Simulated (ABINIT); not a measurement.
TePdSe, 3 atoms in the cell. The structure is trigonal, space group P3m1 (No. 156). Conventional cell: a = 3.927 Å, b = 3.927 Å, c = 5.029 Å, α = 90.00°, β = 90.00°, γ = 120.00°. Te (site symmetry 3m) is surrounded by 3 Pd at 2.66 Å. Pd (site symmetry 3m) is surrounded by 3 Se at 2.60 Å and 3 Te at 2.66 Å. Se (site symmetry 3m) is surrounded by 3 Pd at 2.60 Å. The cell comes from a database or a generator and needn't be the stable form of this composition.

```yaml
Program: ABINIT 10.8.3 (patched build)
Task: relaxation of cell and atoms
Functional: PBEsol
Potentials_or_basis: PseudoDojo NC SR PBEsol v0.4.1 standard
Cutoff: 1170 eV
k_mesh: 4 × 4 × 2
Occupations: fermi-dirac, width 0.05 eV
Spin: no spin polarisation
Cell_freedom_optcell: 2
Cutoff_smearing_ecutsm_Ha: 0.5
Optimiser_ionmov: 2
Force_stop_Ha/bohr: 0.0002
```

Potentials or basis: PseudoDojo NC SR PBEsol v0.4.1 standard.

Command:

```console
$ abinit run.abi > log 2>&1
```

Hardware: 1 thread of Arm Neoverse V1, with other jobs on the host.

Question: Estimate the wall time of this run.

Answer: Run time: 10 min on 1 thread of Arm Neoverse V1, on a shared host, peak memory 0.13 GiB. Counts: scf iterations 113, mpi ranks 1, k points 8, bands 30, plane waves 7712, ion steps 10.
